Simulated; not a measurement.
# C3H5F3O: one molecule under many settings

Aim: run C3H5F3O under a spread of inputs, and see what each costs and gives.

Computed with an electronic-structure code, Gaussian basis. Level: the settings change from run to run.

## Step 1: The relaxed structure

The structure was relaxed beforehand with PBE0-D4 in a triple-zeta def2 set.

SMILES `FCOC(F)CF`, 12 atoms, charge 0, spin multiplicity 1.

Atoms are counted from 1 here; the program's logs count them from 0.

Bond lengths: F1–C2 1.373 Å, C2–O3 1.382 Å, C2–H8 1.094 Å, C2–H9 1.090 Å, O3–C4 1.384 Å, C4–F5 1.375 Å, C4–C6 1.507 Å, C4–H10 1.095 Å, C6–F7 1.372 Å, C6–H11 1.093 Å, C6–H12 1.093 Å. Angles: F1–C2–O3 110.3°, F1–C2–H8 107.5°, F1–C2–H9 108.4°, O3–C2–H8 111.7°, O3–C2–H9 106.9°, H8–C2–H9 112.0°, C2–O3–C4 115.0°, O3–C4–F5 109.7°, O3–C4–C6 106.9°, O3–C4–H10 112.0°, F5–C4–C6 109.7°, F5–C4–H10 106.7°, C6–C4–H10 111.8°, C4–C6–F7 109.5°, C4–C6–H11 109.4°, C4–C6–H12 109.5°, F7–C6–H11 109.2°, F7–C6–H12 109.2° and more.

As a file:

```mol
C3H5F3O
  3D, bonds by distance, orders not assigned

 12 11  0  0  0  0  0  0  0  0999 V2000
   -1.7348   -0.1394   -1.7705 F   0  0
   -0.4131    0.2322   -1.8058 C   0  0
    0.2697   -0.3245   -0.7411 O   0  0
    0.0191    0.2646    0.4858 C   0  0
    0.6503    1.4849    0.5506 F   0  0
    0.5833   -0.6551    1.5373 C   0  0
    0.2944   -0.1578    2.7830 F   0  0
   -0.3778    1.3252   -1.7828 H   0  0
    0.0337   -0.1716   -2.7142 H   0  0
   -1.0487    0.4540    0.6403 H   0  0
    0.1327   -1.6449    1.4324 H   0  0
    1.6681   -0.7228    1.4192 H   0  0
  1  2  8  0
  2  3  8  0
  3  4  8  0
  4  5  8  0
  4  6  8  0
  6  7  8  0
  2  8  8  0
  2  9  8  0
  4 10  8  0
  6 11  8  0
  6 12  8  0
M  END
```

## Step 2: r2SCANh/def2-TZVPD

Options: D3(BJ) dispersion, relativity set to none, the search for lower states set to light.

in.yaml

```yaml
crystal:
  periodic: [false, false, false]
  atoms:
    - {symbol: F, position_ang: [-1.734757, -0.139378, -1.770542]}
    - {symbol: C, position_ang: [-0.413073, 0.232187, -1.805775]}
    - {symbol: O, position_ang: [0.269677, -0.324450, -0.741063]}
    - {symbol: C, position_ang: [0.019109, 0.264598, 0.485759]}
    - {symbol: F, position_ang: [0.650256, 1.484943, 0.550571]}
    - {symbol: C, position_ang: [0.583314, -0.655105, 1.537286]}
    - {symbol: F, position_ang: [0.294368, -0.157837, 2.783017]}
    - {symbol: H, position_ang: [-0.377833, 1.325237, -1.782845]}
    - {symbol: H, position_ang: [0.033745, -0.171557, -2.714184]}
    - {symbol: H, position_ang: [-1.048712, 0.453954, 0.640265]}
    - {symbol: H, position_ang: [0.132693, -1.644906, 1.432423]}
    - {symbol: H, position_ang: [1.668110, -0.722785, 1.419188]}
basis:
  gaussian: {orbitals: def2-TZVPD}
hamiltonian: {xc: {name: r2SCANh}, dispersion: d3bj, pseudopotentials: {relativity: none}}
scf: {lower_state_search: light}
output: {forces: true}
```

On the command line:

```sh
$ dft run in.yaml --threads 4 --pin off --events-out ev --progress --plain --max-ram 11315MiB
```

What it wrote, shortened:

```text
Warning: the engine holds no damping parameters fitted to this dispersion correction and functional, so the run takes those fitted to r2scanh beside the three-body term, which d3bj leaves out (hamiltonian.dispersion, under Limitations)
Functional definition: r2SCANh
  name "r2SCANh"
  cite "Bursch, Neugebauer, Ehlert & Grimme, J. Chem. Phys. 156, 134105 (2022) doi:10.1063/5.0086040"
  cite "Furness, Kaplan, Ning, Perdew & Sun, J. Phys. Chem. Lett. 11, 8208 (2020) doi:10.1021/acs.jpclett.0c02405"
  cite "Furness, Kaplan, Ning, Perdew & Sun, J. Phys. Chem. Lett. 11, 9248 (2020) doi:10.1021/acs.jpclett.0c03077"
  parent r2scan
[...]
1552 factors; their error is unknown
[...]
mean field -13388.70312835 eV, -492.0257647779 hartree, gradient 7.8e-5 eV, S^2 0.000000; 0 other end points of the search recorded, 0 dependent functions left out
[...]
reference -13388.70314814 eV, -492.0257655054 hartree; 29, 29 occupied and 287, 287 virtual orbitals, 1552 factors
Total energy: -13388.76011531 eV, -492.0278590102 hartree
Atom 0 at    -1.734757    -0.139378    -1.770542 Å, force    -0.151941    -0.053068     0.030653 eV/Å
Atom 1 at    -0.413073     0.232187    -1.805775 Å, force     0.160643     0.160059    -0.184286 eV/Å
Atom 2 at     0.269677    -0.324450    -0.741063 Å, force     0.097183    -0.126474    -0.001546 eV/Å
Atom 3 at     0.019109     0.264598     0.485759 Å, force    -0.201050    -0.094245     0.131015 eV/Å
Atom 4 at     0.650256     1.484943     0.550571 Å, force     0.085904     0.137202     0.005263 eV/Å
Atom 5 at     0.583314    -0.655105     1.537286 Å, force     0.089512    -0.136431    -0.182608 eV/Å
Atom 6 at     0.294368    -0.157837     2.783017 Å, force    -0.033935     0.081305     0.123997 eV/Å
Atom 7 at    -0.377833     1.325237    -1.782845 Å, force    -0.012405    -0.042420     0.016226 eV/Å
Atom 8 at     0.033745    -0.171557    -2.714184 Å, force    -0.033459     0.011776     0.052841 eV/Å
Atom 9 at    -1.048712     0.453954     0.640265 Å, force     0.026745     0.006881    -0.015655 eV/Å
Atom 10 at     0.132693    -1.644906     1.432423 Å, force     0.014816     0.045452     0.012600 eV/Å
Atom 11 at     1.668110    -0.722785     1.419188 Å, force    -0.042011     0.009963     0.011500 eV/Å
Dipole moment:     0.089987    -0.149037    -0.317216 e Å
```

Wall time 8.5 s (4 threads of Arm Neoverse V2, shared host); peak memory 1.2 GiB.

Largest force 0.292 eV/Å, dipole 1.74 D.

## Step 3: BHLYP/pcseg-2

This run has D4 dispersion, relativity set to scalar, the search for lower states set to off.

Edit in.yaml of step 2 so:

```diff
@@ -16,5 +16,5 @@
 basis:
-  gaussian: {orbitals: def2-TZVPD}
-hamiltonian: {xc: {name: r2SCANh}, dispersion: d3bj, pseudopotentials: {relativity: none}}
-scf: {lower_state_search: light}
+  gaussian: {orbitals: pcseg-2}
+hamiltonian: {xc: {name: BHLYP}, dispersion: d4, pseudopotentials: {relativity: scalar}}
+scf: {lower_state_search: off}
 output: {forces: true}
```

Same command.

What it wrote, shortened:

```text
Functional definition: BHLYP
  name "BHLYP"
  cite "Becke, J. Chem. Phys. 98, 1372 (1993) doi:10.1063/1.464304"
  cite "Becke, Phys. Rev. A 38, 3098 (1988) doi:10.1103/PhysRevA.38.3098"
  cite "Lee, Yang & Parr, Phys. Rev. B 37, 785 (1988) doi:10.1103/PhysRevB.37.785"
[...]
1468 factors; their error is unknown
[...]
mean field -13398.73358456 eV, -492.3943772449 hartree, gradient 9.6e-6 eV, S^2 0.000000; 0 other end points of the search recorded, 0 dependent functions left out
[...]
reference -13398.73377382 eV, -492.3943841999 hartree; 29, 29 occupied and 251, 251 virtual orbitals, 1468 factors
Total energy: -13398.94364271 eV, -492.4020967394 hartree
Relativity: scalar
Atom 0 at    -1.734757    -0.139378    -1.770542 Å, force     0.387787     0.088394     0.037055 eV/Å
Atom 1 at    -0.413073     0.232187    -1.805775 Å, force     0.104959     0.036157    -0.193765 eV/Å
[...]
Atom 4 at     0.650256     1.484943     0.550571 Å, force    -0.173186    -0.370433    -0.064547 eV/Å
Atom 5 at     0.583314    -0.655105     1.537286 Å, force     0.136295    -0.163209    -0.022155 eV/Å
Atom 6 at     0.294368    -0.157837     2.783017 Å, force     0.060794    -0.111075    -0.290696 eV/Å
Atom 7 at    -0.377833     1.325237    -1.782845 Å, force    -0.027528    -0.434692    -0.000966 eV/Å
Atom 8 at     0.033745    -0.171557    -2.714184 Å, force    -0.209373     0.160740     0.345045 eV/Å
Atom 9 at    -1.048712     0.453954     0.640265 Å, force     0.425894    -0.058472    -0.078136 eV/Å
Atom 10 at     0.132693    -1.644906     1.432423 Å, force     0.153827     0.371102     0.065880 eV/Å
Atom 11 at     1.668110    -0.722785     1.419188 Å, force    -0.392234     0.033179     0.076855 eV/Å
Dipole moment:     0.096275    -0.159480    -0.351907 e Å
Checks for a lower state left out: stability, starts, cluster_reference, orbital_swaps, neighbouring_geometries, increment
```

It took 3.8 s on 4 threads of Arm Neoverse V2, shared host; peak memory 0.84 GiB.

Largest force 0.518 eV/Å, dipole 1.91 D.

## Step 4: B2PLYP/x2c-TZVPPall

Set apart from the defaults: the search for lower states set to off.

Edit in.yaml of step 3 so:

```diff
@@ -16,4 +16,4 @@
 basis:
-  gaussian: {orbitals: pcseg-2}
-hamiltonian: {xc: {name: BHLYP}, dispersion: d4, pseudopotentials: {relativity: scalar}}
+  gaussian: {orbitals: x2c-TZVPPall}
+hamiltonian: {xc: {name: B2PLYP}}
 scf: {lower_state_search: off}
```

The command is unchanged.

What it wrote, shortened:

```text
Functional definition: B2PLYP
  name "B2PLYP"
  cite "Grimme, J. Chem. Phys. 124, 034108 (2006) doi:10.1063/1.2148954"
  cite "Becke, Phys. Rev. A 38, 3098 (1988) doi:10.1103/PhysRevA.38.3098"
  cite "Lee, Yang & Parr, Phys. Rev. B 37, 785 (1988) doi:10.1103/PhysRevB.37.785"
[...]
1804 factors; integrals over basis functions are off by at most 1.1e-3 eV
[...]
mean field -13384.01581648 eV, -491.8535092440 hartree, gradient 6.4e-6 eV, S^2 0.000000; 0 other end points of the search recorded, 0 dependent functions left out
7 core orbitals not correlated: weight in the atoms' cores, before any rotation towards them, 1.000 or more for the frozen orbitals, at most 0.000 for the correlated occupied ones
reference -13384.01597088 eV, -491.8535149181 hartree; 22, 22 occupied and 258, 258 virtual orbitals, 1804 factors
second order -47.93797390 eV of doubles, -0.00000000 eV of singles
[...]
Atom 3 at     0.019109     0.264598     0.485759 Å, force    -0.382731    -0.095973     0.219768 eV/Å
Atom 4 at     0.650256     1.484943     0.550571 Å, force     0.144173     0.284974     0.016903 eV/Å
Atom 5 at     0.583314    -0.655105     1.537286 Å, force     0.195371    -0.322829    -0.290774 eV/Å
Atom 6 at     0.294368    -0.157837     2.783017 Å, force    -0.069971     0.122006     0.311935 eV/Å
Atom 7 at    -0.377833     1.325237    -1.782845 Å, force    -0.009628    -0.164426    -0.001963 eV/Å
Atom 8 at     0.033745    -0.171557    -2.714184 Å, force    -0.071819     0.063138     0.136792 eV/Å
Atom 9 at    -1.048712     0.453954     0.640265 Å, force     0.159202    -0.022693    -0.028211 eV/Å
Atom 10 at     0.132693    -1.644906     1.432423 Å, force     0.060510     0.132179     0.025504 eV/Å
Atom 11 at     1.668110    -0.722785     1.419188 Å, force    -0.144967     0.010771     0.021402 eV/Å
Dipole moment:     0.088562    -0.144535    -0.321298 e Å
Checks for a lower state left out: starts, cluster_reference, orbital_swaps, neighbouring_geometries, increment
```

It took 17 s on 4 threads of Arm Neoverse V2, shared host; peak memory 1.1 GiB.

Largest force 0.550 eV/Å, dipole 1.74 D.

## Step 5: wB97X/cc-pVTZ

Edit in.yaml of step 4 so:

```diff
@@ -16,5 +16,4 @@
 basis:
-  gaussian: {orbitals: x2c-TZVPPall}
-hamiltonian: {xc: {name: B2PLYP}}
-scf: {lower_state_search: off}
+  gaussian: {orbitals: cc-pVTZ}
+hamiltonian: {xc: {name: wB97X}}
 output: {forces: true}
```

The command is unchanged.

What it wrote:

```text
Functional definition: wB97X
  name "wB97X"
  cite "Chai & Head-Gordon, J. Chem. Phys. 128, 084106 (2008) doi:10.1063/1.2834918"
  cite "Becke, J. Chem. Phys. 107, 8554 (1997) doi:10.1063/1.475007"
  parameter omega = 0.3/bohr
  parameter cx = 0.157706
  parameter cx1 = 0.726479
  parameter cx2 = 1.04760
  parameter cx3 = -5.70635
  parameter cx4 = 13.2794
  parameter css1 = -4.33879
  parameter css2 = 18.2308
  parameter css3 = -31.7430
  parameter css4 = 17.2901
  parameter cos1 = 2.37031
  parameter cos2 = -11.3995
  parameter cos3 = 6.58405
  parameter cos4 = -3.78132
  # The coefficients of nought are those of the uniform gas.
  exchange = spin_sum(e_x_unif_sr(omega)*poly(b97_u_x, 1 - cx, cx1, cx2, cx3, cx4)) + cx*exact_x_sr(omega)
      + exact_x_lr(omega)
  correlation = spin_sum(e_c_pw_same_spin*poly(b97_u_same, 1, css1, css2, css3, css4))
      + integral(e_c_pw_opposite_spin*poly(b97_u_opposite, 1, cos1, cos2, cos3, cos4))
1397 factors; their error is unknown
330 factors; integrals over basis functions are off by at most 6.2e-6 eV
mean field evaluation 1: about -13388.7107 eV, gradient 4.6e1 eV
mean field evaluation 2: about -13389.4439 eV, gradient 4.5e1 eV
mean field evaluation 4: about -13391.8604 eV, gradient 1.3e0 eV
mean field evaluation 8: about -13391.8605 eV, gradient 3.8e-2 eV
mean field evaluation 16: about -13391.8264 eV, gradient 2.5e-4 eV
mean field -13391.82642692 eV, -492.1405438835 hartree, gradient 3.1e-5 eV, S^2 0.000000; 0 other end points of the search recorded, 0 dependent functions left out
the calculation of the forces begins
reference -13391.82639816 eV, -492.1405428265 hartree; 29, 29 occupied and 251, 251 virtual orbitals, 1397 factors
Total energy: -13391.82639816 eV, -492.1405428265 hartree
Atom 0 at    -1.734757    -0.139378    -1.770542 Å, force    -0.129359    -0.040293     0.026412 eV/Å
Atom 1 at    -0.413073     0.232187    -1.805775 Å, force     0.117529     0.112442    -0.184903 eV/Å
Atom 2 at     0.269677    -0.324450    -0.741063 Å, force     0.059917    -0.077031     0.003621 eV/Å
Atom 3 at     0.019109     0.264598     0.485759 Å, force    -0.183182    -0.044432     0.073997 eV/Å
Atom 4 at     0.650256     1.484943     0.550571 Å, force     0.072779     0.111904    -0.004022 eV/Å
Atom 5 at     0.583314    -0.655105     1.537286 Å, force     0.106473    -0.168326    -0.093983 eV/Å
Atom 6 at     0.294368    -0.157837     2.783017 Å, force    -0.041775     0.071509     0.143693 eV/Å
Atom 7 at    -0.377833     1.325237    -1.782845 Å, force     0.007852    -0.059033     0.013379 eV/Å
Atom 8 at     0.033745    -0.171557    -2.714184 Å, force    -0.030098     0.033413     0.055470 eV/Å
Atom 9 at    -1.048712     0.453954     0.640265 Å, force     0.058955    -0.014630    -0.020513 eV/Å
Atom 10 at     0.132693    -1.644906     1.432423 Å, force     0.029144     0.061501    -0.004594 eV/Å
Atom 11 at     1.668110    -0.722785     1.419188 Å, force    -0.068235     0.012975    -0.008557 eV/Å
Dipole moment:     0.086521    -0.140956    -0.319521 e Å
```

Run time: 9 s. Hardware: 4 threads of Arm Neoverse V2, shared host; peak memory 1 GiB.

Largest force 0.246 eV/Å, dipole 1.73 D.

(Part 1 of 2 ends here.)
